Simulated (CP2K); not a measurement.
Runs of CP2K 2026.2 on HfB. The structure is cubic, space group Fm-3m (No. 225). Conventional cell: a = 4.620 Å, b = 4.620 Å, c = 4.620 Å, α = 90.00°, β = 90.00°, γ = 90.00°. Hf (site symmetry m-3m) has 6 B at 2.31 Å as nearest neighbours. Around B (site symmetry m-3m) lie 6 Hf at 2.31 Å. 

| potentials or basis | gap on the mesh (eV) | pressure (GPa) |
| --- | --- | --- |
| POTENTIAL_UZH Hf GTH-SCAN-q12, B GTH-SCAN-q3; DZVP-MOLOPT-SR-GTH basis | none | 22.3 |
| GTH_POTENTIALS Hf GTH-PBE-q12, B GTH-PBE-q3; DZVP-MOLOPT-SR-GTH basis | none | 29.4 |
| POTENTIAL_UZH Hf GTH-PBE0-q12, B GTH-PBE0-q3; DZVP-MOLOPT-SR-GTH basis | none | 30.2 |
| GTH_POTENTIALS Hf GTH-PBE-q12, B GTH-BLYP-q3; DZVP-MOLOPT-SR-GTH basis | none | 29.2 |
| GTH_POTENTIALS Hf GTH-PADE-q12, B GTH-PADE-q3; DZVP-MOLOPT-SR-GTH basis | none | (a) |

Alike in all rows: task band structure; level PBE; no spin polarisation; cell as given; k mesh 10 × 10 × 10; smearing fermi-dirac 0.05 eV.

Task: Estimate the missing entries.

Result: (a) 14.7.

Caveats: spin-orbit coupling is left out, which moves the levels of the heavy elements; the basis of atomic orbitals isn't converged, which shifts pressures, moduli and gaps; the potentials were made for another functional, which shifts forces and pressure (some runs); the pressure on the cell as given is tens of GPa (some runs).

A k mesh can miss the band edges, and the runs leave out spin-orbit coupling on Hf.

A gap of «none» marks a metal or a gap under the smearing width.

Cost: 5 timed runs behind this (PBE band structure; inputs of 2 atoms) took 1.8 to 2 min of wall time each (median 1.8 min), on one thread of Intel Xeon Platinum 8259CL (Skylake/Cascade Lake). Launch command: `OMP_NUM_THREADS=1 cp2k.psmp -i hfb_bands.inp -o hfb_bands.out`. The hosts were shared with other jobs.
